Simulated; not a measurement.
# Ta4N5: the cost of one run

Program: an electronic-structure code. Level of theory: DFT PBE, scalar-relativistic, plane waves, PAW. These are calculated values, not measurements.

## Step 1: The structure to begin with

It takes space group I4/m (No. 87, tetragonal). The conventional cell has a = 6.873 Å, b = 6.873 Å, c = 4.275 Å, α = 90.00°, β = 90.00°, γ = 90.00°. Around Ta (site symmetry m) lie 6 N at 2.07 to 2.21 Å. Around N (site symmetry 4/m) lie 4 Ta at 2.07 Å. Around N (site symmetry m) lie 5 Ta at 2.15 to 2.21 Å.

As a file:

```
CELL_PARAMETERS angstrom
3.43627 -3.43627 -6.41243
-3.43627 3.43627 -6.41243
6.87254 6.87254 -4.27495
ATOMIC_POSITIONS crystal
Ta 0.34659 0.52399 0.19412
Ta 0.34659 0.52399 0.69412
Ta 0.67992 0.85733 0.19412
Ta 0.67992 0.85733 0.69412
Ta 0.01326 0.19066 0.19412
Ta 0.01326 0.19066 0.69412
Ta 0.66456 0.27631 0.08870
Ta 0.66456 0.27631 0.58870
Ta 0.99789 0.60964 0.08870
Ta 0.99789 0.60964 0.58870
Ta 0.33122 0.94298 0.08870
Ta 0.33122 0.94298 0.58870
Ta 0.66878 0.05702 0.41130
Ta 0.66878 0.05702 0.91130
Ta 0.00211 0.39036 0.41130
Ta 0.00211 0.39036 0.91130
Ta 0.33544 0.72369 0.41130
Ta 0.33544 0.72369 0.91130
Ta 0.98674 0.80934 0.30588
Ta 0.98674 0.80934 0.80588
Ta 0.32008 0.14267 0.30588
Ta 0.32008 0.14267 0.80588
Ta 0.65341 0.47601 0.30588
Ta 0.65341 0.47601 0.80588
N 0.50000 0.50000 0.00000
N 0.50000 0.50000 0.50000
N 0.83333 0.83333 0.00000
N 0.83333 0.83333 0.50000
N 0.16667 0.16667 0.00000
N 0.16667 0.16667 0.50000
N 0.16403 0.76346 0.10875
N 0.16403 0.76346 0.60875
N 0.49737 0.09680 0.10875
N 0.49737 0.09680 0.60875
N 0.83070 0.43013 0.10875
N 0.83070 0.43013 0.60875
N 0.50885 0.29134 0.29971
N 0.50885 0.29134 0.79971
N 0.84218 0.62468 0.29971
N 0.84218 0.62468 0.79971
N 0.17551 0.95801 0.29971
N 0.17551 0.95801 0.79971
N 0.82449 0.04199 0.20029
N 0.82449 0.04199 0.70029
N 0.15782 0.37532 0.20029
N 0.15782 0.37532 0.70029
N 0.49115 0.70866 0.20029
N 0.49115 0.70866 0.70029
N 0.16930 0.56987 0.39125
N 0.16930 0.56987 0.89125
N 0.50263 0.90320 0.39125
N 0.50263 0.90320 0.89125
N 0.83597 0.23654 0.39125
N 0.83597 0.23654 0.89125
```

The runs take a perfect supercell of 54 atoms; the defect goes to fractional position (0.667, 0.667, 0.500).

## Step 2: The perfect supercell

Input file input.yaml:

```yaml
crystal:
  lattice:
    - [3.43627, -3.43627, -6.412429]
    - [-3.436271, 3.436271, -6.412429]
    - [6.872541, 6.872541, -4.274953]
  atoms:
    - { symbol: Ta, position: [0.346591, 0.523994, 0.194123] }
    - { symbol: Ta, position: [0.346591, 0.523994, 0.694123] }
    - { symbol: Ta, position: [0.679924, 0.857327, 0.194123] }
    - { symbol: Ta, position: [0.679924, 0.857327, 0.694123] }
    - { symbol: Ta, position: [0.013258, 0.19066, 0.194123] }
    - { symbol: Ta, position: [0.013258, 0.19066, 0.694123] }
    - { symbol: Ta, position: [0.664556, 0.27631, 0.088701] }
    - { symbol: Ta, position: [0.664556, 0.27631, 0.588701] }
    - { symbol: Ta, position: [0.997889, 0.609643, 0.088701] }
    - { symbol: Ta, position: [0.997889, 0.609643, 0.588701] }
    - { symbol: Ta, position: [0.331223, 0.942976, 0.088701] }
    - { symbol: Ta, position: [0.331223, 0.942976, 0.588701] }
    - { symbol: Ta, position: [0.668777, 0.057024, 0.411299] }
    - { symbol: Ta, position: [0.668777, 0.057024, 0.911299] }
    - { symbol: Ta, position: [0.002111, 0.390357, 0.411299] }
    - { symbol: Ta, position: [0.002111, 0.390357, 0.911299] }
    - { symbol: Ta, position: [0.335444, 0.72369, 0.411299] }
    - { symbol: Ta, position: [0.335444, 0.72369, 0.911299] }
    - { symbol: Ta, position: [0.986742, 0.80934, 0.305877] }
    - { symbol: Ta, position: [0.986742, 0.80934, 0.805877] }
    - { symbol: Ta, position: [0.320076, 0.142673, 0.305877] }
    - { symbol: Ta, position: [0.320076, 0.142673, 0.805877] }
    - { symbol: Ta, position: [0.653409, 0.476006, 0.305877] }
    - { symbol: Ta, position: [0.653409, 0.476006, 0.805877] }
    - { symbol: "N", position: [0.5, 0.5, 0.0] }
    - { symbol: "N", position: [0.5, 0.5, 0.5] }
    - { symbol: "N", position: [0.833334, 0.833333, 0.0] }
    - { symbol: "N", position: [0.833334, 0.833333, 0.5] }
    - { symbol: "N", position: [0.166666, 0.166667, 0.0] }
    - { symbol: "N", position: [0.166666, 0.166667, 0.5] }
    - { symbol: "N", position: [0.164035, 0.763463, 0.108753] }
    - { symbol: "N", position: [0.164035, 0.763463, 0.608753] }
    - { symbol: "N", position: [0.497369, 0.096796, 0.108753] }
    - { symbol: "N", position: [0.497369, 0.096796, 0.608753] }
    - { symbol: "N", position: [0.830702, 0.430129, 0.108753] }
    - { symbol: "N", position: [0.830702, 0.430129, 0.608753] }
    - { symbol: "N", position: [0.508849, 0.291342, 0.299714] }
    - { symbol: "N", position: [0.508849, 0.291342, 0.799714] }
    - { symbol: "N", position: [0.842182, 0.624676, 0.299714] }
    - { symbol: "N", position: [0.842182, 0.624676, 0.799714] }
    - { symbol: "N", position: [0.175515, 0.958009, 0.299714] }
    - { symbol: "N", position: [0.175515, 0.958009, 0.799714] }
    - { symbol: "N", position: [0.824485, 0.041991, 0.200286] }
    - { symbol: "N", position: [0.824485, 0.041991, 0.700286] }
    - { symbol: "N", position: [0.157818, 0.375324, 0.200286] }
    - { symbol: "N", position: [0.157818, 0.375324, 0.700286] }
    - { symbol: "N", position: [0.491151, 0.708658, 0.200286] }
    - { symbol: "N", position: [0.491151, 0.708658, 0.700286] }
    - { symbol: "N", position: [0.169298, 0.569871, 0.391247] }
    - { symbol: "N", position: [0.169298, 0.569871, 0.891247] }
    - { symbol: "N", position: [0.502631, 0.903204, 0.391247] }
    - { symbol: "N", position: [0.502631, 0.903204, 0.891247] }
    - { symbol: "N", position: [0.835965, 0.236537, 0.391247] }
    - { symbol: "N", position: [0.835965, 0.236537, 0.891247] }
basis:
  ecutwfc: 420
  fft_grid_basis: typed
kpoints:
  mp_grid: { grid: [2, 2, 1] }
hamiltonian:
  xc: pbe
  pseudopotentials: { kind: paw }
scf:
  occupations: { method: gaussian, width: 0.05 }
output:
  forces: true
  stress: false
  eigenvalues: true
  bader: false
  write_density: true
  volumetric_format: npy
```

Command:

```sh
dft run input.yaml --threads 8 --pin off --max-ram 16384MiB --backend cpu --events-out ev --progress --plain --runs-dir out
```

Q: Estimate wall time and peak memory on 8 threads of Arm Neoverse V1, shared host.

About 11 s, with a peak of 3.2 GiB.
